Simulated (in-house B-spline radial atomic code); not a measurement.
# Fr⁷⁶⁺: ionisation energy by several methods

Wanted: one ionisation energy, Fr⁷⁶⁺ to configuration [He] 2s2 2p6, up the ladder of functionals.

Program: in-house B-spline radial atomic code version 1. Level of theory: Dirac-Coulomb, several functionals; spherical all-electron atom at the radial basis limit. These are calculated values, not measurements, unless marked.

**1. What is computed**

| Item | Value |
| --- | --- |
| element | francium (Z = 87) |
| charge | +76 |
| electrons | 11 |
| configuration | [Ne] 3s1 |
| nucleus | Fermi, rms radius 5.695 fm |

Outer shells as boxes (Hund's rule):

[Ne] 3s1
```
[Ne] core
3s [↑ ]
```

The boxes only draw the filling; these runs are spin-restricted and spherical.

**2. BP86**

Settings of the run:

```ini
Z = 87
electrons = 11.0
configuration = [Ne] 3s1
hamiltonian = dirac
method = b88,p86
spin_polarised = False
nucleus = fermi
rms_radius = 5.6951
mass_number = 223
atomic_mass = 223.019734241
speed_of_light = 137.035999084
```

The program writes no log. Results of the run, from its result record (rounded, main fields):

```text
status: converged
scf [iteration, energy, orbital gradient]:
  - [1, -16320.8273087, 13.0]
  - [2, -16351.5938844, 0.597]
  - [3, -16351.655233, 0.283]
  - [4, -16351.6690551, 0.134]
  - [5, -16351.6730593, 0.00692]
  - [6, -16351.6730699, 2.64e-06]
  - [7, -16351.6730699, 2.54e-08]
energy [hartree]: {"total": -16351.6730699, "kinetic": 20453.5900291, "nuclear": -37716.1058153, "coulomb": 1089.70885595, "xc": -178.86613962}
breit [hartree]: {"gaunt": 24.95837, "retardation": -2.12824, "frequency_dependence": -0.5942292}
qed [hartree]: {"self_energy": 25.79454, "uehling": -6.010618, "wichmann_kroll": 0.2987902}
recoil [hartree]: 0.0294649
total_with_corrections [hartree]: -16309.3249941
orbitals [hartree, bohr; first row names the columns]:
  - ["name", "occ", "eps", "<r>", "<r^2>", "<1/r>", "r_max", "density_at_nucleus", "small_component", "breit_shift", "self_energy", "hyperfine_A/g_I (MHz)"]
  - ["1s1/2", 2.0, -3991.3963, 0.014792, 0.00030516, 111.35, 0.0089502, 1482300.0, 0.11195, 14.501, 10.317, 337030000.0]
  - ["2s1/2", 2.0, -938.74259, 0.060634, 0.0044126, 28.247, 0.052386, 246150.0, 0.026764, 1.7346, 1.6961, 51985000.0]
  - ["2p1/2", 2.0, -917.91521, 0.049336, 0.0030587, 28.151, 0.037805, 23351.0, 0.026764, 2.9147, 0.20132, 17114000.0]
  - ["2p3/2", 4.0, -807.50369, 0.058522, 0.0041558, 21.698, 0.045937, "-", 0.023305, 1.7283, 0.2224, 1373600.0]
  - ["3s1/2", 1.0, -387.17695, 0.14691, 0.024779, 11.331, 0.14071, 68638.0, 0.010766, 0.4461, 0.47627, 14319000.0]
sum_r [bohr^k]: {"-1": 433.6111, "1": 0.6305194, "2": 0.05695525}
density_at_nucleus [bohr^-3]: 3572306.0
radius_at_0.001 [bohr]: 0.4191
radius_enclosing [bohr]: {"0.5": 0.04843, "0.9": 0.1101, "0.99": 0.2096}
slater [hartree]:
  F0(2p1/2,2p1/2): 18.581
  F0(2p1/2,2p3/2): 16.819
  G2(2p1/2,2p3/2): 7.0757
  F0(2p1/2,3s1/2): 8.2156
  G1(2p1/2,3s1/2): 0.85962
  F0(2p3/2,2p3/2): 15.554
  F2(2p3/2,2p3/2): 7.4019
  F0(2p3/2,3s1/2): 7.9502
  G1(2p3/2,3s1/2): 0.83666
  F0(3s1/2,3s1/2): 6.116
ionisation_energy [hartree]: 389.879941
ionisation_energy_with_corrections [hartree]: 389.098093
```

It took 0.34 s on 1 thread, shared host.

The run also solves the next ion with the same method; the record keeps the difference, ionisation_energy. radius_at_0.001 is where the density falls to 0.001 electrons per bohr³.

Radial density 4πr²n(r) and radial functions P(r) = rR(r):

```tsv
r (bohr)	4πr²n	2p3/2	3s1/2
0.00101	16.96	0.0189	0.5299
0.00140	26.31	0.0345	0.6545
0.00194	39.69	0.0626	0.7942
0.00269	57.74	0.1126	0.9399
0.00374	80.03	0.2011	1.0724
0.00520	103.3	0.3530	1.1536
0.00721	121.3	0.6021	1.1268
0.0100	126.4	0.9942	0.9180
0.0139	116.4	1.5736	0.4503
0.0193	102.9	2.3351	-0.2881
0.0268	107.3	3.1780	-1.1568
0.0372	130.1	3.8391	-1.7591
0.0517	131.3	3.9375	-1.5077
0.0718	83.83	3.2212	-0.0670
0.0996	32.07	1.9345	1.9344
0.138	12.78	0.7609	2.9678
0.192	5.040	0.1623	2.2058
0.267	0.6558	0.0150	0.8070
0.370	0.01598	0.0005	0.1260
0.514	3.778e-05	0.0000	0.0061
```

On the record's full grid the radial density has clear maxima near r = 0.010, 0.044 bohr.

X-ray form factor of the spherical density:

```tsv
sinθ/λ (1/Å)	f (electrons)
0	11.000
0.1	10.996
0.2	10.983
0.3	10.962
0.4	10.933
0.6	10.851
0.8	10.739
1	10.598
1.4	10.243
1.8	9.812
2.5	8.948
4	7.042
6	4.904
```

**3. PW91**

Settings: those of step 2 with these lines changed.

```diff
@@ -4,3 +4,3 @@
 hamiltonian = dirac
-method = b88,p86
+method = pw91,pw91
 spin_polarised = False
```

Main fields:

```text
status: converged
scf [iteration, energy, orbital gradient]:
  - [1, -16320.0639118, 13.0]
  - [2, -16350.8046308, 0.598]
  - [3, -16350.8662154, 0.283]
  - [4, -16350.880087, 0.134]
  - [5, -16350.884104, 0.00695]
  - [6, -16350.8841147, 2.72e-06]
  - [7, -16350.8841147, 1.62e-08]
energy [hartree]: {"total": -16350.8841147, "kinetic": 20452.5179356, "nuclear": -37715.0012516, "coulomb": 1089.67071374, "xc": -178.071512432}
breit [hartree]: {"gaunt": 24.95694, "retardation": -2.128129, "frequency_dependence": -0.5941808}
qed [hartree]: {"self_energy": 25.79277, "uehling": -6.010134, "wichmann_kroll": 0.2987724}
recoil [hartree]: 0.02946344
total_with_corrections [hartree]: -16308.5386217
orbitals [hartree, bohr; first row names the columns]:
  - ["name", "occ", "eps", "<r>"]
  - ["1s1/2", 2.0, -3991.2662, 0.014792]
  - ["2s1/2", 2.0, -938.71247, 0.060637]
  - ["2p1/2", 2.0, -917.89097, 0.049338]
  - ["2p3/2", 4.0, -807.48691, 0.058524]
  - ["3s1/2", 1.0, -387.19231, 0.14693]
sum_r [bohr^k]: {"-1": 433.5984, "1": 0.630559, "2": 0.056967}
ionisation_energy [hartree]: 390.007407
ionisation_energy_with_corrections [hartree]: 389.225504
```

Wall time 0.29 s (1 thread, shared host).

**4. LDA (VWN5)**

Settings: those of step 3 with these lines changed.

```diff
@@ -4,3 +4,3 @@
 hamiltonian = dirac
-method = pw91,pw91
+method = lda,vwn
 spin_polarised = False
```

Main fields:

```text
status: converged
scf [iteration, energy, orbital gradient]:
  - [1, -16307.0366854, 13.0]
  - [2, -16337.3740979, 0.606]
  - [3, -16337.4360413, 0.287]
  - [4, -16337.4499806, 0.136]
  - [5, -16337.4540123, 0.00711]
  - [6, -16337.4540233, 2.4e-06]
  - [7, -16337.4540233, 1.64e-08]
energy [hartree]: {"total": -16337.4540233, "kinetic": 20428.9591931, "nuclear": -37691.0781363, "coulomb": 1089.22014039, "xc": -164.555220428}
breit [hartree]: {"gaunt": 24.92801, "retardation": -2.126758, "frequency_dependence": -0.5933986}
qed [hartree]: {"self_energy": 25.7426, "uehling": -5.996317, "wichmann_kroll": 0.2982211}
recoil [hartree]: 0.02943647
total_with_corrections [hartree]: -16295.1722311
orbitals [hartree, bohr; first row names the columns]:
  - ["name", "occ", "eps", "<r>"]
  - ["1s1/2", 2.0, -3988.0659, 0.014802]
  - ["2s1/2", 2.0, -938.01772, 0.060674]
  - ["2p1/2", 2.0, -917.43021, 0.049356]
  - ["2p3/2", 4.0, -807.15207, 0.058541]
  - ["3s1/2", 1.0, -387.01589, 0.14694]
sum_r [bohr^k]: {"-1": 433.323, "1": 0.6307707, "2": 0.05699611}
ionisation_energy [hartree]: 389.658795
ionisation_energy_with_corrections [hartree]: 388.878123
```

Run time: 0.59 s. Hardware: 1 thread, shared host.

**5. Results**

| method | rung | total energy (hartree) | ΔSCF (eV) | with Breit, QED, recoil (eV) | −ε highest (eV) | corrected ΔSCF less tabulated (eV) |
| --- | --- | --- | --- | --- | --- | --- |
| LDA (VWN5) | LDA | -16337.4540 | 10603.2 | 10581.9 | 10531.2 (3s1/2) | -8.1 |
| BP86 | GGA | -16351.6731 | 10609.2 | 10587.9 | 10535.6 (3s1/2) | -2.1 |
| PW91 | GGA | -16350.8841 | 10612.6 | 10591.4 | 10536.0 (3s1/2) | +1.4 |

Against the tabulated ionisation energy, 10590 ± 110 eV (tabulated theoretical; NIST Atomic Spectra Database), the best here is PW91 (+1.4 eV) and the worst LDA (VWN5) (-8.1 eV, or 0.076 %). The table's own uncertainty is as large as these misses, so the order means little. Open shells are averaged (over orientations, and over spins where the run is restricted), while tables refer to the lowest levels.

Members of this set that are not shown: 1 used exact exchange with fractional occupations of an open shell, which is unsound here.

Cost against accuracy (CPU time on one thread of a shared host; * marks runs that also wrote radial tables):

| method | CPU time | miss (eV) |
| --- | --- | --- |
| PW91 | 0.29 s | +1.4 |
| BP86* | 0.34 s | -2.1 |
| LDA (VWN5) | 0.59 s | -8.1 |
